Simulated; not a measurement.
# Ionising platinum step by step, Pt⁴⁰⁺ to Pt⁵⁹⁺

Wanted: the ionisation ladder of platinum and its errors against NIST. Each value is a difference of total energies (Δ-SCF).

Program: a radial shooting solver on a logarithmic mesh, Libxc functionals. Level of theory: non-relativistic Kohn-Sham, TPSS, spin-polarised, spherical densities, point nucleus; open shells are filled with parallel spins first. These are calculated values, not measurements, unless marked.

**1. Starting point**

* element: platinum (Z = 78)
* charges: 40 to 59
* first configuration: [Kr] 4d2
* last configuration: [Ar] 3d1

The outer shells:

Pt⁴⁰⁺
```
[Kr] core
4d [↑ ][↑ ][  ][  ][  ]
```

Pt⁵⁹⁺
```
[Ar] core
3d [↑ ][  ][  ][  ][  ]
```

**2. Pt⁴⁰⁺, [Kr] 4d2**

The run's settings:

```text
Z 78
configuration [Kr] 4d2
relativity non-relativistic
functional tpss,tpss
spin polarised
nucleus point
```

**3. Pt⁴¹⁺, [Kr] 4d1**

The run's settings:

```text
Z 78
configuration [Kr] 4d1
relativity non-relativistic
functional tpss,tpss
spin polarised
nucleus point
```

**4. Pt⁴²⁺, [Kr]**

The run's settings:

```text
Z 78
configuration [Kr]
relativity non-relativistic
functional tpss,tpss
spin polarised
nucleus point
```

**5. Pt⁴³⁺, [Ar] 3d10 4s2 4p5**

The run's settings:

```text
Z 78
configuration [Ar] 3d10 4s2 4p5 5s0 4d0
relativity non-relativistic
functional tpss,tpss
spin polarised
nucleus point
```

**6. Pt⁴⁴⁺, [Ar] 3d10 4s2 4p4**

The run's settings:

```text
Z 78
configuration [Ar] 3d10 4s2 4p4
relativity non-relativistic
functional tpss,tpss
spin polarised
nucleus point
```

**7. Pt⁴⁵⁺, [Ar] 3d10 4s2 4p3**

The run's settings:

```text
Z 78
configuration [Ar] 3d10 4s2 4p3
relativity non-relativistic
functional tpss,tpss
spin polarised
nucleus point
```

**8. Pt⁴⁶⁺, [Ar] 3d10 4s2 4p2**

The run's settings:

```text
Z 78
configuration [Ar] 3d10 4s2 4p2
relativity non-relativistic
functional tpss,tpss
spin polarised
nucleus point
```

**9. Pt⁴⁷⁺, [Ar] 3d10 4s2 4p1**

The run's settings:

```text
Z 78
configuration [Ar] 3d10 4s2 4p1
relativity non-relativistic
functional tpss,tpss
spin polarised
nucleus point
```

**10. Pt⁴⁸⁺, [Ar] 3d10 4s2**

The run's settings:

```text
Z 78
configuration [Ar] 3d10 4s2
relativity non-relativistic
functional tpss,tpss
spin polarised
nucleus point
```

**11. Pt⁴⁹⁺, [Ar] 3d10 4s1**

The run's settings:

```text
Z 78
configuration [Ar] 3d10 4s1 4p0 5s0
relativity non-relativistic
functional tpss,tpss
spin polarised
nucleus point
```

**12. Pt⁵⁰⁺, [Ar] 3d10**

The run's settings:

```text
Z 78
configuration [Ar] 3d10
relativity non-relativistic
functional tpss,tpss
spin polarised
nucleus point
```

**13. Pt⁵¹⁺, [Ar] 3d9**

The run's settings:

```text
Z 78
configuration [Ar] 3d9 4s0 4p0
relativity non-relativistic
functional tpss,tpss
spin polarised
nucleus point
```

**14. Pt⁵²⁺, [Ar] 3d8**

The run's settings:

```text
Z 78
configuration [Ar] 3d8 4s0 4p0
relativity non-relativistic
functional tpss,tpss
spin polarised
nucleus point
```

**15. Pt⁵³⁺, [Ar] 3d7**

The run's settings:

```text
Z 78
configuration [Ar] 3d7
relativity non-relativistic
functional tpss,tpss
spin polarised
nucleus point
```

**16. Pt⁵⁴⁺, [Ar] 3d6**

The run's settings:

```text
Z 78
configuration [Ar] 3d6 4s0 4p0
relativity non-relativistic
functional tpss,tpss
spin polarised
nucleus point
```

**17. Pt⁵⁵⁺, [Ar] 3d5**

The run's settings:

```text
Z 78
configuration [Ar] 3d5
relativity non-relativistic
functional tpss,tpss
spin polarised
nucleus point
```

**18. Pt⁵⁶⁺, [Ar] 3d4**

The run's settings:

```text
Z 78
configuration [Ar] 3d4
relativity non-relativistic
functional tpss,tpss
spin polarised
nucleus point
```

**19. Pt⁵⁷⁺, [Ar] 3d3**

The run's settings:

```text
Z 78
configuration [Ar] 3d3
relativity non-relativistic
functional tpss,tpss
spin polarised
nucleus point
```

**20. Pt⁵⁸⁺, [Ar] 3d2**

The run's settings:

```text
Z 78
configuration [Ar] 3d2 4s0 4p0
relativity non-relativistic
functional tpss,tpss
spin polarised
nucleus point
```

**21. Pt⁵⁹⁺, [Ar] 3d1**

The run's settings:

```text
Z 78
configuration [Ar] 3d1 4s0 4p0
relativity non-relativistic
functional tpss,tpss
spin polarised
nucleus point
```

Before running it: what results should come out? Wanted: for each run, species; configuration; Δ-SCF; −ε(HOMO); NIST; error.

As calculated:

```csv
species,configuration,Δ-SCF (eV),−ε(HOMO) (eV),NIST (eV),error (%)
Pt⁴⁰⁺,[Kr] 4d2,1868.1,1839.5,1883 (theory),-0.8
Pt⁴¹⁺,[Kr] 4d1,1925.5,1896.8,1941 (theory),-0.8
Pt⁴²⁺,[Kr],2147.1,2119.5,2171 (theory),-1.1
Pt⁴³⁺,[Ar] 3d10 4s2 4p5,2202.0,2174.6,2228 (theory),-1.2
Pt⁴⁴⁺,[Ar] 3d10 4s2 4p4,2255.9,2229.2,2291 (theory),-1.5
Pt⁴⁵⁺,[Ar] 3d10 4s2 4p3,2328.4,2300.1,2350 (theory),-0.9
Pt⁴⁶⁺,[Ar] 3d10 4s2 4p2,2384.5,2356.5,2536 (theory),-6.0
Pt⁴⁷⁺,[Ar] 3d10 4s2 4p1,2439.6,2412.3,2603 (theory),-6.3
Pt⁴⁸⁺,[Ar] 3d10 4s2,2583.9,2557.9,2762 (theory),-6.4
Pt⁴⁹⁺,[Ar] 3d10 4s1,2645.4,2619.2,2828 (semi-emp.),-6.5
Pt⁵⁰⁺,[Ar] 3d10,4729.6,4663.1,4715 (exp.),+0.3
Pt⁵¹⁺,[Ar] 3d9,4863.2,4796.2,4839 (theory),+0.5
Pt⁵²⁺,[Ar] 3d8,4997.8,4930.4,4980 (theory),+0.4
Pt⁵³⁺,[Ar] 3d7,5133.1,5065.3,5128 (theory),+0.1
Pt⁵⁴⁺,[Ar] 3d6,5268.9,5200.9,5270 (theory),-0.0
Pt⁵⁵⁺,[Ar] 3d5,5447.3,5376.9,5410 (theory),+0.7
Pt⁵⁶⁺,[Ar] 3d4,5588.5,5517.7,5654 (theory),-1.2
Pt⁵⁷⁺,[Ar] 3d3,5730.7,5659.5,5800 (theory),-1.2
Pt⁵⁸⁺,[Ar] 3d2,5873.5,5802.0,5959 (theory),-1.4
```

In words: Reference values: NIST Atomic Spectra Database (exp. measured, semi-emp. semi-empirical, theory a theoretical value adopted there). The steepest step, after dividing by the final charge, comes at Pt⁵⁰⁺ in [Ar] 3d10, where the value goes from 2645.4 to 4729.6 eV. There the highest level belongs to another shell. Against the measured or semi-empirical entries the Δ-SCF values err by -3.1 % on average (signed), at worst -6.5 % (Pt⁴⁹⁺). Minus the highest eigenvalue gives 98 to 99 % of the Δ-SCF value along the ladder. Relativity is left out here, which matters for elements this heavy. Open shells are spherical and high-spin; term and fine-structure splittings are not resolved.

**Sources of the measured values.**

From NIST Atomic Spectra Database: ionisation energy of Pt⁵⁰⁺ 4715 ± 4 eV.

Run times: 20 timed runs behind this needed 0.09 to 0.15 s of wall time each (median 0.12 s), on one thread (processor not recorded).
